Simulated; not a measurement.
# Rh: substituted relatives, part 2 of 3

What happens to the structure of Rh under Rh → Ir; Rh → Pd? Each swap replaces an element on all its sites; cell and atoms are relaxed again.

DFT PBEsol, scalar-relativistic, plane waves, PAW. The steps go on from the part before.

**5. Relaxing cell and atoms (Ir)**

input.yaml reads:

```yaml
crystal:
  lattice:
    - [2.7125251756, 0.0, 0.0]
    - [-1.3562625878, 2.3491157104, 0.0]
    - [0.0, 0.0, 4.4294023228]
  atoms:
    - { symbol: Ir, position: [0.6666666667, 0.3333333333, 0.75] }
    - { symbol: Ir, position: [0.3333333333, 0.6666666667, 0.25] }
basis:
  ecutwfc: 420
kpoints:
  mp_grid: { grid: [18, 18, 10] }
hamiltonian:
  xc: pbesol
scf:
  occupations: { method: gaussian, width: 0.1 }
output:
  forces: true
  stress: true
  eigenvalues: true
relax:
  adjacent_minimum: "off"
  f_tol: 0.01
  max_steps: 60
  cell: { stress_tol: 0.1 }
```

Run with:

```sh
> dft run input.yaml --threads 1 --pin off --max-ram 2560MiB --backend cpu --events-out ev --progress --plain --runs-dir out
```

What it wrote:

```text
Warning: RAYON_NUM_THREADS=1 ignored (pool sized by the plan → 1); use --threads N
Engine: dft, x86_64-unknown-linux-gnu
Pseudopotentials: kind: paw
Pseudopotential: Ir, paw, valence charge 17, recommended cutoff 420 eV (normal), Ir.paw
Functional definition: PBEsol
  exchange = pbesol_x
  correlation = pbesol_c
Crystal: 2 atoms, lattice volume = 28.224 Å³
Basis set: ecut = 420 eV, 549 PW (Γ), exchange–correlation on 40×40×60 points (8 copies of the dense FFT grid, shifted against one another)
Bands: 21, of which v1, the nominal top of the filled ones, is band 17 counted from 1 (16 counted from 0)
Symmetry: 24 space group operations
Space group: P63/mmc (ITA 194), of the structure as read, at distance tolerance 3.0e-5 Å
k-points: 222 of 3240
Non-local potential: Ir, projectors of the file, l = 0: 3, l = 1: 2, l = 2: 2, l = 3: 1
PAW form: soft (Blöchl's): semilocal exchange-correlation on the pseudo side does not see the compensation charge
PAW frozen core: Ir, regenerated for the run's functional, and the local potential with it (the file was generated under x = pbe(κ = 0.804, μ = 0.2195149727645171), c = pbe(β = 0.06672455060314922))
PAW one-centre angular grid: Ir, 590 points (default); XC on 64 Gauss nodes
Initial density: superposition of atomic densities (neutral atoms: chi_scale 0, normalization atom), corrected by the library's trained network
Initial wavefunctions: pseudopotential atomic-orbital guess
Functional: x = pbesol(κ = 0.804, μ = 0.12345679012345678), c = pbesol(β = 0.046)
SCF iter   1: F=—  HF=-23597.920283 eV  |F-HF|=—  |Δ(HF+E_count)|=         —  Δρ=1.04e-2  dr2=1.62e-2  ethr=1.77e-3  ⟨swp⟩=4.5  Hψ=17977  notcnv=0
preconditioner: auto → none  [metal: Δε(μ)=0.007 eV  Ē_g=8.103 eV  σ=0.100 eV  W_gap=0.04  n_scr=8 (ndim 8)  ℏωp=29.7 eV  f_vac=0.000  D(μ)=2.00/eV (n_scr^D=22)  sad-step TF]
SCF iter   2: F=—  HF=-23597.919748 eV  |F-HF|=—  |Δ(HF+E_count)|=   5.35e-4  Δρ=5.96e-3  dr2=5.22e-3  ethr=4.77e-5  ⟨swp⟩=1.5  Hψ=7298  notcnv=0
SCF iter   3: F=—  HF=-23597.919225 eV  |F-HF|=—  |Δ(HF+E_count)|=   5.24e-4  Δρ=3.23e-4  dr2=1.52e-5  ethr=1.54e-5  ⟨swp⟩=2.0  Hψ=6500  notcnv=0
SCF iter   4: F=—  HF=-23597.919250 eV  |F-HF|=—  |Δ(HF+E_count)|=   2.52e-5  Δρ=4.82e-5  dr2=4.88e-7  ethr=4.46e-8  ⟨swp⟩=2.0  Hψ=6676  notcnv=0
iter 5 did not close the SCF: its close was put off for the readings that it lacked (scf_convergence_deferred on its scf_iter line)
SCF iter   5: F=-23597.919250 eV  HF=-23597.919250 eV  |F-HF|=9.35e-10  |Δ(HF+E_count)|=   9.69e-8  Δρ=6.17e-6  dr2=3.22e-9  ethr=1.43e-9  ⟨swp⟩=2.4  Hψ=7456  notcnv=0
SCF iter   6: F=-23597.919250 eV  HF=-23597.919250 eV  |F-HF|=1.09e-10  |Δ(HF+E_count)|=  4.58e-10  Δρ=1.20e-6  dr2=1.91e-10  ethr=9.47e-12  ⟨swp⟩=1.9  Hψ=15323  notcnv=0
SCF 1 converged in 6 iterations: F = -23597.919250 eV  dr2 = 1.91e-10
relax step   1: F+E_penalty+E_count = -23597.91924979 eV  Δ(F+E_penalty+E_count) = +0.000e0 eV  max|allowed force component| = 3.701e-17 eV/Å  Δτ_max = 0.0000 Å  P = -0.043 GPa  Ω = 28.224 Å³  (6 SCF iters, dr2 threshold 1.00e-7 eV, accepted)
Crystal: 2 atoms, lattice volume = 28.214 Å³
Initial density: handed on by an earlier stage of this run
Initial wavefunctions: those handed on with the density
iter 1 solved again at ethr=4.06e-7 eV; its pass at ethr=3.10e-3 eV (dr2=1.38e-4 eV) is discarded
SCF iter   1: F=—  HF=-23597.919942 eV  |F-HF|=—  |Δ(HF+E_count)|=         —  Δρ=1.31e-3  dr2=1.38e-4  ethr=4.06e-7  ⟨swp⟩=2.0  Hψ=27108  notcnv=0
preconditioner: auto → none  [metal: Δε(μ)=0.012 eV  Ē_g=8.105 eV  σ=0.100 eV  W_gap=0.07  n_scr=8 (ndim 8)  ℏωp=29.7 eV  f_vac=0.000  D(μ)=1.97/eV (n_scr^D=22)]
SCF iter   2: F=—  HF=-23597.919929 eV  |F-HF|=—  |Δ(HF+E_count)|=   1.35e-5  Δρ=6.07e-4  dr2=2.56e-5  ethr=4.06e-7  ⟨swp⟩=1.0  Hψ=4662  notcnv=0
iter 3 did not close the SCF: its close was put off for the readings that it lacked (scf_convergence_deferred on its scf_iter line)
SCF iter   3: F=-23597.919923 eV  HF=-23597.919923 eV  |F-HF|=2.98e-8  |Δ(HF+E_count)|=   5.60e-6  Δρ=3.86e-5  dr2=1.13e-7  ethr=7.54e-8  ⟨swp⟩=1.8  Hψ=6053  notcnv=0
iter 4 did not close the SCF: its close was put off for the readings that it lacked (scf_convergence_deferred on its scf_iter line)
SCF iter   4: F=-23597.919923 eV  HF=-23597.919923 eV  |F-HF|=1.54e-9  |Δ(HF+E_count)|=   3.81e-9  Δρ=8.10e-6  dr2=5.87e-9  ethr=3.32e-10  ⟨swp⟩=2.3  Hψ=7908  notcnv=0
iter 5 did not close the SCF: its close was put off for the readings that it lacked (scf_convergence_deferred on its scf_iter line)
SCF iter   5: F=-23597.919923 eV  HF=-23597.919923 eV  |F-HF|=3.27e-11  |Δ(HF+E_count)|=  1.93e-10  Δρ=1.15e-6  dr2=1.30e-10  ethr=1.73e-11  ⟨swp⟩=2.3  Hψ=7242  notcnv=0
SCF iter   6: F=-23597.919923 eV  HF=-23597.919923 eV  |F-HF|=3.64e-12  |Δ(HF+E_count)|=  7.28e-12  Δρ=1.88e-7  dr2=3.80e-12  ethr=1.00e-12  ⟨swp⟩=1.0  Hψ=12783  notcnv=0
SCF 2 converged in 6 iterations: F = -23597.919923 eV  dr2 = 3.80e-12
relax step   2: F+E_penalty+E_count = -23597.91992327 eV  Δ(F+E_penalty+E_count) = -6.735e-4 eV  max|allowed force component| = 8.095e-17 eV/Å  Δτ_max = 0.0000 Å  P = +0.161 GPa  Ω = 28.214 Å³  energy of the carried Pulay correction = +7.743e-6 eV  (6 SCF iters, dr2 threshold 2.00e-7 eV, accepted)
Crystal: 2 atoms, lattice volume = 28.228 Å³
iter 1 solved again at ethr=1.24e-7 eV; its pass at ethr=3.10e-3 eV (dr2=4.23e-5 eV) is discarded
SCF iter   1: F=—  HF=-23597.920498 eV  |F-HF|=—  |Δ(HF+E_count)|=         —  Δρ=5.18e-4  dr2=2.28e-5  ethr=1.24e-7  ⟨swp⟩=3.0  Hψ=24670  notcnv=0
preconditioner: auto → none  [metal: Δε(μ)=0.017 eV  Ē_g=8.101 eV  σ=0.100 eV  W_gap=0.10  n_scr=8 (ndim 8)  ℏωp=29.7 eV  f_vac=0.000  D(μ)=1.99/eV (n_scr^D=22)]
SCF iter   2: F=—  HF=-23597.920512 eV  |F-HF|=—  |Δ(HF+E_count)|=   1.41e-5  Δρ=2.39e-4  dr2=4.11e-6  ethr=6.70e-8  ⟨swp⟩=1.0  Hψ=4662  notcnv=0
iter 3 did not close the SCF: its close was put off for the readings that it lacked (scf_convergence_deferred on its scf_iter line)
SCF iter   3: F=-23597.920511 eV  HF=-23597.920511 eV  |F-HF|=1.07e-8  |Δ(HF+E_count)|=   9.06e-7  Δρ=1.76e-5  dr2=2.90e-8  ethr=1.21e-8  ⟨swp⟩=1.2  Hψ=4940  notcnv=0
iter 4 did not close the SCF: its close was put off for the readings that it lacked (scf_convergence_deferred on its scf_iter line)
SCF iter   4: F=-23597.920511 eV  HF=-23597.920511 eV  |F-HF|=1.35e-10  |Δ(HF+E_count)|=   3.92e-9  Δρ=3.61e-6  dr2=1.05e-9  ethr=8.54e-11  ⟨swp⟩=2.2  Hψ=7738  notcnv=0
iter 5 did not close the SCF: its close was put off for the readings that it lacked (scf_convergence_deferred on its scf_iter line)
SCF iter   5: F=-23597.920511 eV  HF=-23597.920511 eV  |F-HF|=0.00e0  |Δ(HF+E_count)|=  6.55e-11  Δρ=6.15e-7  dr2=3.25e-11  ethr=3.10e-12  ⟨swp⟩=2.2  Hψ=7076  notcnv=0
SCF iter   6: F=-23597.920511 eV  HF=-23597.920511 eV  |F-HF|=3.64e-12  |Δ(HF+E_count)|=  3.64e-12  Δρ=9.01e-8  dr2=7.83e-13  ethr=1.00e-12  ⟨swp⟩=1.0  Hψ=10212  notcnv=0
SCF 3 converged in 6 iterations: F = -23597.920511 eV  dr2 = 7.83e-13
relax step   3: F+E_penalty+E_count = -23597.92051112 eV  Δ(F+E_penalty+E_count) = -5.879e-4 eV  max|allowed force component| = 3.469e-17 eV/Å  Δτ_max = 0.0000 Å  P = -0.071 GPa  Ω = 28.228 Å³  energy of the carried Pulay correction = +4.462e-7 eV  (6 SCF iters, dr2 threshold 2.00e-7 eV, accepted)
Crystal: 2 atoms, lattice volume = 28.220 Å³
iter 1 solved again at ethr=1.01e-10 eV; its pass at ethr=3.10e-3 eV (dr2=3.45e-8 eV) is discarded
SCF iter   1: F=—  HF=-23597.920496 eV  |F-HF|=—  |Δ(HF+E_count)|=         —  Δρ=1.64e-5  dr2=3.31e-8  ethr=1.01e-10  ⟨swp⟩=3.1  Hψ=25790  notcnv=0
preconditioner: auto → none  [metal: Δε(μ)=0.018 eV  Ē_g=8.104 eV  σ=0.100 eV  W_gap=0.10  n_scr=8 (ndim 8)  ℏωp=29.7 eV  f_vac=0.000  D(μ)=1.99/eV (n_scr^D=22)]
iter 2 did not close the SCF: its close was put off for the readings that it lacked (scf_convergence_deferred on its scf_iter line)
SCF iter   2: F=-23597.920516 eV  HF=-23597.920516 eV  |F-HF|=5.71e-10  |Δ(HF+E_count)|=   1.95e-5  Δρ=7.34e-6  dr2=4.47e-9  ethr=9.73e-11  ⟨swp⟩=2.4  Hψ=6790  notcnv=0
iter 3 did not close the SCF: its close was put off for the readings that it lacked (scf_convergence_deferred on its scf_iter line)
SCF iter   3: F=-23597.920516 eV  HF=-23597.920516 eV  |F-HF|=1.82e-11  |Δ(HF+E_count)|=  8.04e-10  Δρ=1.11e-6  dr2=1.46e-10  ethr=1.32e-11  ⟨swp⟩=1.3  Hψ=5008  notcnv=0
iter 4 did not close the SCF: its close was put off for the readings that it lacked (scf_convergence_deferred on its scf_iter line)
SCF iter   4: F=-23597.920516 eV  HF=-23597.920516 eV  |F-HF|=1.09e-11  |Δ(HF+E_count)|=  2.55e-11  Δρ=1.34e-7  dr2=1.47e-12  ethr=1.00e-12  ⟨swp⟩=2.2  Hψ=6593  notcnv=0
iter 5 did not close the SCF: its close was put off for the readings that it lacked (scf_convergence_deferred on its scf_iter line)
SCF iter   5: F=-23597.920516 eV  HF=-23597.920516 eV  |F-HF|=7.28e-12  |Δ(HF+E_count)|=  1.09e-11  Δρ=1.56e-8  dr2=2.26e-14  ethr=1.00e-12  ⟨swp⟩=1.0  Hψ=4662  notcnv=0
SCF iter   6: F=-23597.920516 eV  HF=-23597.920516 eV  |F-HF|=0.00e0  |Δ(HF+E_count)|=  1.46e-11  Δρ=2.62e-9  dr2=1.08e-15  ethr=1.00e-12  ⟨swp⟩=1.0  Hψ=10212  notcnv=0
SCF 4 converged in 6 iterations: F = -23597.920516 eV  dr2 = 1.08e-15
relax step   4: F+E_penalty+E_count = -23597.92051565 eV  Δ(F+E_penalty+E_count) = -4.527e-6 eV  max|allowed force component| = 1.388e-17 eV/Å  Δτ_max = 0.0000 Å  P = +0.034 GPa  Ω = 28.220 Å³  energy of the carried Pulay correction = +3.750e-6 eV  (6 SCF iters, dr2 threshold 2.72e-8 eV, accepted)
Initial wavefunctions: pseudopotential atomic-orbital guess (no wavefunctions were taken with the density)
iter 1 solved again at ethr=5.62e-9 eV; its pass at ethr=3.10e-3 eV (dr2=1.91e-6 eV) is discarded
SCF iter   1: F=—  HF=-23597.920492 eV  |F-HF|=—  |Δ(HF+E_count)|=         —  Δρ=1.41e-5  dr2=8.41e-9  ethr=5.62e-9  ⟨swp⟩=3.5  Hψ=32488  notcnv=0
SCF iter   2: F=—  HF=-23597.920511 eV  |F-HF|=—  |Δ(HF+E_count)|=   1.95e-5  Δρ=5.89e-6  dr2=1.24e-9  ethr=2.47e-11  ⟨swp⟩=2.5  Hψ=8107  notcnv=0
iter 3 did not close the SCF: its close was put off for the readings that it lacked (scf_convergence_deferred on its scf_iter line)
SCF iter   3: F=-23597.920511 eV  HF=-23597.920511 eV  |F-HF|=2.55e-11  |Δ(HF+E_count)|=  6.77e-10  Δρ=1.04e-6  dr2=4.31e-11  ethr=3.65e-12  ⟨swp⟩=2.2  Hψ=8244  notcnv=0
iter 4 did not close the SCF: its close was put off for the readings that it lacked (scf_convergence_deferred on its scf_iter line)
SCF iter   4: F=-23597.920511 eV  HF=-23597.920511 eV  |F-HF|=0.00e0  |Δ(HF+E_count)|=  4.37e-11  Δρ=1.38e-7  dr2=2.10e-12  ethr=1.00e-12  ⟨swp⟩=1.0  Hψ=4662  notcnv=0
iter 5 did not close the SCF: its close was put off for the readings that it lacked (scf_convergence_deferred on its scf_iter line)
SCF iter   5: F=-23597.920511 eV  HF=-23597.920511 eV  |F-HF|=1.46e-11  |Δ(HF+E_count)|=  7.28e-12  Δρ=2.99e-8  dr2=7.80e-14  ethr=1.00e-12  ⟨swp⟩=1.0  Hψ=4662  notcnv=0
iter 6 did not close the SCF: its close was put off for the readings that it lacked (scf_convergence_deferred on its scf_iter line)
SCF iter   6: F=-23597.920511 eV  HF=-23597.920511 eV  |F-HF|=1.09e-11  |Δ(HF+E_count)|=  2.91e-11  Δρ=2.60e-9  dr2=1.49e-15  ethr=1.00e-12  ⟨swp⟩=1.0  Hψ=4662  notcnv=0
SCF iter   7: F=-23597.920511 eV  HF=-23597.920511 eV  |F-HF|=1.09e-11  |Δ(HF+E_count)|=  1.09e-11  Δρ=4.30e-10  dr2=1.19e-17  ethr=1.00e-12  ⟨swp⟩=1.0  Hψ=10220  notcnv=0
SCF 5 converged in 7 iterations: F = -23597.920511 eV  dr2 = 1.19e-17
relax step   5: F+E_penalty+E_count = -23597.92051117 eV  Δ(F+E_penalty+E_count) = +4.477e-6 eV  max|allowed force component| = 3.238e-17 eV/Å  Δτ_max = 0.0000 Å  P = +0.034 GPa  Ω = 28.220 Å³  stress off target by 3.41e-2 GPa  SCF on the basis re-selected at this cell (its energy is not comparable with the rows above)  (7 SCF iters)
basis re-selected at this cell: Δ(F+E_penalty+E_count) = +4.477e-6 eV, ΔP = +0.000 GPa vs the last step (what re-selecting the basis moved, of the pressure what is left beyond the Pulay correction that the steps carried, after the strain that the cell walked since its last selection, with what the two solves' SCF thresholds leave and, on support functions, any second-order correction that the steps lacked; it is no measure of the basis error at this ecutwfc). This SCF's stress stands 3.41e-2 GPa from its target on what of the cell is left free (relax.cell.stress_tol is 1.00e-1 GPa) and its largest allowed force component is 3.24e-17 eV/Å (relax.f_tol is 1.00e-2 eV/Å): within both
SCF converged after 7 iterations
Free energy (F): -23597.920511 eV
Harris-Foulkes:  -23597.920511 eV  (|F-HF|=1.09e-11)
Internal energy: -23597.910571 eV  (E = F + TS)
E sigma→0 (E₀):  -23597.915541 eV
Entropy (-TS):   -0.009940 eV (-4.970 meV/atom)
Fermi energy:    25.872182 eV
--- Per-component energies (eV) ---
  E_band       = -167.860222
  E_kinetic    = 1246.941307
  E_local      = -2127.261327  (includes V_loc(G=0)·N_el)
  E_nonlocal   = 151.647419
  E_hartree    = 814.752327
  E_xc         = -533.211763
  E_vxc        = -599.672138  (∫ρ·V_xc dr)
  E_paw        = -18177.467824  (= ΣΔE_a)
  E_vpaw       = -469.020239  (= ΣTr[D̂ρ^β])
  E_aug_tail   = 0.000103  (compensation charges beyond the density's cutoff)
  E_ewald      = -4973.841381
  E_core_change = 0.530570  (= ΣΔE_core)
  E_smearing   = -0.009940  (= −TS)
  E_closure    = 0.000000  (closes the sum)
  Σ components = -23597.920511   (vs F -23597.920511, Δ=0.00e0)
--- Forces (eV/Å), atoms counted from 1 ---
  atom   1  Ir    -0.00000000    -0.00000000    -0.00000000
  atom   2  Ir     0.00000000     0.00000000     0.00000000
  max |Σ_I F_I| component: 9.25e-18 eV/Å
--- Stress (GPa, compression-positive) ---
        0.034095       0.000000       0.000000
        0.000000       0.034095      -0.000000
        0.000000      -0.000000       0.033729
  P = ⅓ Tr σ = 0.0340 GPa (0.340 kbar)
--- Band table (eV; the first three rows and the last of 222) ---
  k-point 0: bands = ["-67.1457", "-67.0765", "-24.4161", "-23.7075", "-23.7075", "-23.6012", "-23.5900", "-23.5900", "14.5289", "17.5922", "21.8715", "21.9692", "21.9692", "22.6382", "22.6382", "23.4502", "23.4502", "24.9726", "26.1429", "26.1429", "32.9479"]
  k-point 1: bands = ["-67.1440", "-67.0782", "-24.3970", "-23.7047", "-23.7047", "-23.6220", "-23.5929", "-23.5929", "14.6433", "17.6003", "21.8169", "21.9150", "21.9150", "22.5775", "22.5775", "23.5946", "23.5946", "24.5452", "26.1419", "26.1419", "33.5382"]
  k-point 2: bands = ["-67.1391", "-67.0831", "-24.3412", "-23.6964", "-23.6964", "-23.6822", "-23.6013", "-23.6013", "14.9769", "17.6035", "21.6701", "21.8142", "21.8142", "22.4177", "22.4177", "23.5741", "23.9575", "23.9575", "26.1124", "26.1124", "35.0079"]
  k-point 221: bands = ["-67.0627", "-67.0627", "-24.2391", "-24.2391", "-24.0655", "-24.0655", "-23.7484", "-23.7484", "19.4663", "19.4663", "20.3230", "20.3230", "21.6468", "21.6468", "23.4195", "23.4195", "26.1697", "26.1697", "33.0150", "33.0150", "33.6735"]
--- Relaxed structure (4 steps of the walk, 4 accepted, 1 SCFs on fresh bases) ---
  F+E_penalty+E_count = -23597.92051117 eV   max|allowed force component| = 3.238e-17 eV/Å   (the final SCF, on the basis selected at the relaxed cell)
  cell:  # Å, volume = 28.2200 Å³
    - [2.7189638541092016, 1.1438837721892846e-33, 1.2599416733167423e-19]
    - [-1.3594819270546008, 2.3546917696302145, -6.299708366583813e-20]
    - [2.0574144803045628e-19, -2.2881755409780797e-33, 4.407769394532129]
  atoms:
    - { symbol: Ir, position: [0.6666666666666666, 0.3333333333333333, 0.75] }
    - { symbol: Ir, position: [0.3333333333333333, 0.6666666666666666, 0.25] }
```

It took 28 s on 1 thread of Intel Xeon at 2.70GHz, shared host; peak memory 0.42 GiB.

Relaxation path:

```csv
step,energy from step 1 (eV/cell),largest force component (eV/Å),pressure (GPa),volume (Å³)
1,0.0000,0.0000,-0.04,28.22
2,-0.0007,0.0000,0.16,28.21
3,-0.0013,0.0000,-0.07,28.23
4,-0.0013,0.0000,0.03,28.22
5,-0.0013,0.0000,0.03,28.22
```

Step 1 is the start. Step 5 repeats the geometry before it on a plane-wave basis chosen anew for that cell, so its energy need not be comparable with the rows above.

|  | before | after | change |
| --- | --- | --- | --- |
| a (Å) | 2.713 | 2.719 | +0.2 % |
| b (Å) | 2.713 | 2.719 | +0.2 % |
| c (Å) | 4.429 | 4.408 | -0.5 % |
| volume (Å³/atom) | 14.11 | 14.11 | 0.0 % |
| shortest distance (Å) | 2.712 | 2.706 | -0.2 % |
| space group (0.01 Å) | P6_3/mmc | P6_3/mmc | same |

Forces and stress were held to the start's 24 operations: a distortion of lower symmetry was not tested.

**6. Swap Rh → Pd**

Pd starts from the relaxed positions of Rh, with all lengths scaled by 0.986, a guess from tabulated radii.

**7. Quick check of gap, pressure and forces (Pd)**

input.yaml reads:

```yaml
crystal:
  lattice:
    - [2.6500256484, 0.0, 0.0]
    - [-1.3250128242, 2.2949895322, 0.0]
    - [0.0, 0.0, 4.2666942077]
  atoms:
    - { symbol: Pd, position: [0.6666666667, 0.3333333333, 0.75] }
    - { symbol: Pd, position: [0.3333333333, 0.6666666667, 0.25] }
basis:
  ecutwfc: 420
kpoints:
  mp_grid: { grid: [6, 6, 4] }
hamiltonian:
  xc: pbesol
scf:
  occupations: { method: gaussian, width: 0.1 }
output:
  forces: true
  stress: true
  eigenvalues: true
```

Run with:

```sh
> dft run input.yaml --threads 1 --pin off --max-ram 2560MiB --backend cpu --events-out ev --progress --plain --runs-dir out
```

What it wrote, cut to the lines that bear on the results:

```text
[...]
SCF converged after 6 iterations
Free energy (F): -13812.949010 eV
[...]
E sigma→0 (E₀):  -13812.935146 eV
Entropy (-TS):   -0.027727 eV (-13.863 meV/atom)
Fermi energy:    23.319970 eV
[...]
--- Forces (eV/Å), atoms counted from 1 ---
  atom   1  Pd    -0.00000000    -0.00000000     0.00000000
  atom   2  Pd    -0.00000000     0.00000000     0.00000000
[...]
--- Stress (GPa, compression-positive) ---
       28.964949      -0.000000       0.000000
       -0.000000      28.964949       0.000000
        0.000000       0.000000      40.370774
  P = ⅓ Tr σ = 32.7669 GPa (327.669 kbar)
--- Band table (eV; the first three rows and the last of 21) ---
  k-point 0: bands = ["-61.1987", "-61.0945", "-27.2387", "-26.7105", "-26.7105", "-26.6114", "-26.6114", "-26.5582", "15.0333", "16.8830", "19.9150", "19.9155", "19.9155", "20.4234", "20.4234", "21.0051", "21.0051", "23.0050", "23.0050", "24.1148", "31.8527", "40.0840"]
[...]
```

It took 0.83 s on 1 thread of Intel Xeon at 2.70GHz, shared host; peak memory 0.29 GiB.

From the probe: pressure 32.8 GPa, largest force 0.00 eV/Å, gap on this mesh none (metal). With stress or forces this large, a rough relaxation on a coarse mesh goes ahead of the careful one.

(Part 2 of 3 ends here.)
